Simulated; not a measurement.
# CH₅SbSe: Born-Oppenheimer dynamics

What does CH₅SbSe do in its first 15 fs at constant energy, with the temperature set to 1000 K?

Method: revPBE/def2-SVP; program: unnamed code, Gaussian basis.

**1. The relaxed structure**

An earlier PBE0-D4 in a triple-zeta def2 set relaxation fixed the geometry. Sb takes the def2 core potential; no spin-orbit term is included.

SMILES `[CH3][SbH][SeH]`, 8 atoms, charge 0, spin multiplicity 1.

Atoms are counted from 1 here; the program's logs count them from 0.

Bond lengths: C1–Sb2 2.157 Å, C1–H4 1.090 Å, C1–H5 1.088 Å, C1–H6 1.091 Å, Sb2–Se3 2.563 Å, Sb2–H7 1.712 Å, Se3–H8 1.468 Å. Angles: Sb2–C1–H4 108.5°, Sb2–C1–H5 110.4°, Sb2–C1–H6 109.0°, H4–C1–H5 109.7°, H4–C1–H6 109.4°, H5–C1–H6 109.8°, C1–Sb2–Se3 96.7°, C1–Sb2–H7 93.1°, Se3–Sb2–H7 92.1°, Sb2–Se3–H8 92.4°.

**2. The run**

The input, in.yaml:

```yaml
crystal:
  periodic: [false, false, false]
  atoms:
    - {symbol: C, position_ang: [-0.316125, 1.182637, -0.347680]}
    - {symbol: Sb, position_ang: [0.724334, -0.667687, -0.732292]}
    - {symbol: Se, position_ang: [0.171908, -1.792194, 1.503707]}
    - {symbol: H, position_ang: [0.283495, 1.780805, 0.337701]}
    - {symbol: H, position_ang: [-1.290747, 0.985822, 0.094572]}
    - {symbol: H, position_ang: [-0.438486, 1.723014, -1.288061]}
    - {symbol: H, position_ang: [-0.631155, -1.379989, -1.497728]}
    - {symbol: H, position_ang: [1.589073, -1.889609, 1.873982]}
basis:
  gaussian: {orbitals: def2-SVP}
hamiltonian: {xc: {name: revPBE}}
md: {timestep: 0.5 fs, n_steps: 30, ensemble: nve, temperature: 1000, initial_velocities: maxwell_boltzmann, seed: 925}
```

Launch:

```sh
> dft run in.yaml --threads 4 --pin off --events-out ev --progress --plain --max-ram 10444MiB
```

Log (excerpt; [...] marks lines left out):

```text
Functional definition: revPBE
  name "revPBE"
  cite "Zhang & Yang, Phys. Rev. Lett. 80, 890 (1998) doi:10.1103/PhysRevLett.80.890"
  cite "Perdew, Burke & Ernzerhof, Phys. Rev. Lett. 77, 3865 (1996) doi:10.1103/PhysRevLett.77.3865"
[...]
1110 factors; their error is unknown
[...]
mean field -72992.92262576 eV, -2682.4404301168 hartree, gradient 4.7e-5 eV, S^2 0.000000; 0 other end points of the search recorded, 0 dependent functions left out
[...]
reference -72992.92266626 eV, -2682.4404316052 hartree; 34, 34 occupied and 63, 63 virtual orbitals, 1110 factors
md step     0: t =     0.00 fs  T =  1000.0 K  F+E_penalty+E_count = -72992.92262576 eV  E_kin = 0.775560 eV  conserved = -72992.14706577 eV  (26 SCF iters)
[...]
md step     7: t =     3.50 fs  T =   250.8 K  F+E_penalty+E_count = -72992.33448439 eV  E_kin = 0.194515 eV  conserved = -72992.13996977 eV  (30 SCF iters)
[...]
md step    14: t =     7.00 fs  T =   808.8 K  F+E_penalty+E_count = -72992.77318537 eV  E_kin = 0.627243 eV  conserved = -72992.14594253 eV  (28 SCF iters)
[...]
md step    21: t =    10.50 fs  T =   443.9 K  F+E_penalty+E_count = -72992.48825566 eV  E_kin = 0.344247 eV  conserved = -72992.14400915 eV  (29 SCF iters)
[...]
md step    28: t =    14.00 fs  T =   228.8 K  F+E_penalty+E_count = -72992.31918389 eV  E_kin = 0.177484 eV  conserved = -72992.14169969 eV  (31 SCF iters)
[...]
md step    29: t =    14.50 fs  T =   271.4 K  F+E_penalty+E_count = -72992.35244492 eV  E_kin = 0.210516 eV  conserved = -72992.14192863 eV  (30 SCF iters)
[...]
md step    30: t =    15.00 fs  T =   337.0 K  F+E_penalty+E_count = -72992.40354015 eV  E_kin = 0.261333 eV  conserved = -72992.14220733 eV  (28 SCF iters)
Total energy: -72992.40358026 eV, -2682.4213555465 hartree
Atom 0 at    -0.343528     1.186971    -0.287630 Å, force    -1.070065     0.289662     2.353565 eV/Å
Atom 1 at     0.735669    -0.680521    -0.735035 Å, force    -1.714352    -0.193639    -1.371807 eV/Å
Atom 2 at     0.167678    -1.774181     1.492816 Å, force    -0.243608    -0.367986     0.645719 eV/Å
Atom 3 at     0.182345     1.848128     0.517752 Å, force    -0.529188    -0.860111    -1.264380 eV/Å
Atom 4 at    -1.334440     0.798407     0.229476 Å, force     1.531565     0.859101    -0.979251 eV/Å
Atom 5 at    -0.584159     1.768441    -1.200207 Å, force     0.033542    -0.007089     0.038448 eV/Å
Atom 6 at    -1.045049    -1.244061    -1.483540 Å, force     1.864818     0.291044     0.585506 eV/Å
Atom 7 at     1.582205    -1.863508     1.926062 Å, force     0.127289    -0.010982    -0.007800 eV/Å
Dipole moment:     0.257470     0.222548    -0.099261 e Å
```

It took 10 s on 4 threads of AMD EPYC 9R45, shared host.

**3. Frames and traces**

One row in 2; energies are counted from the first frame:

| time (fs) | T (K) | potential (meV) | conserved (meV) | Sb2–H7 (Å) |
| --- | --- | --- | --- | --- |
| 0.0 | 1000 | 0.0 | 0.00 | 1.712 |
| 1.0 | 854 | 114.5 | 0.99 | 1.629 |
| 2.0 | 524 | 373.8 | 4.45 | 1.564 |
| 3.0 | 275 | 569.6 | 7.06 | 1.531 |
| 4.0 | 301 | 548.3 | 6.22 | 1.539 |
| 5.0 | 543 | 357.5 | 3.20 | 1.585 |
| 6.0 | 772 | 177.8 | 0.99 | 1.659 |
| 7.0 | 809 | 149.4 | 1.12 | 1.745 |
| 8.0 | 658 | 268.5 | 3.63 | 1.831 |
| 9.0 | 498 | 395.1 | 5.49 | 1.909 |
| 10.0 | 450 | 430.5 | 4.02 | 1.973 |
| 11.0 | 424 | 449.5 | 2.72 | 2.020 |
| 12.0 | 326 | 526.5 | 3.93 | 2.047 |
| 13.0 | 229 | 603.5 | 5.31 | 2.056 |
| 14.0 | 229 | 603.4 | 5.37 | 2.044 |
| 15.0 | 337 | 519.1 | 4.86 | 2.012 |

Positions (Å) and forces (eV/Å) at 15.0 fs:

```xyz
8

C    -0.344    1.187   -0.288   -1.070    0.290    2.354
Sb    0.736   -0.681   -0.735   -1.714   -0.194   -1.372
Se    0.168   -1.774    1.493   -0.244   -0.368    0.646
H     0.182    1.848    0.518   -0.529   -0.860   -1.264
H    -1.334    0.798    0.229    1.532    0.859   -0.979
H    -0.584    1.768   -1.200    0.034   -0.007    0.038
H    -1.045   -1.244   -1.484    1.865    0.291    0.586
H     1.582   -1.864    1.926    0.127   -0.011   -0.008
```

**4. Outcome**

| quantity | value |
| --- | --- |
| length | 30 steps of 0.5 fs |
| temperature, first and last frame | 1000, 337 K |
| temperature, second half | mean 407 K, from 214 to 748 K |
| swing of the potential | 615 meV |
| largest change of the conserved energy | 7.10 meV |
| range of Sb2–H7 | 1.530 to 2.056 Å |

What this shows: The temperature starts at 1000 K and ranges from 214 to 1000 K; in so small a system it swings widely. The conserved energy moves by 7.10 meV, 1.2 % of the potential's swing, so the step is short enough for this stretch. Sb2–H7 swings most, by 0.53 Å; no bond breaks. A run of 15 fs gives no averages.
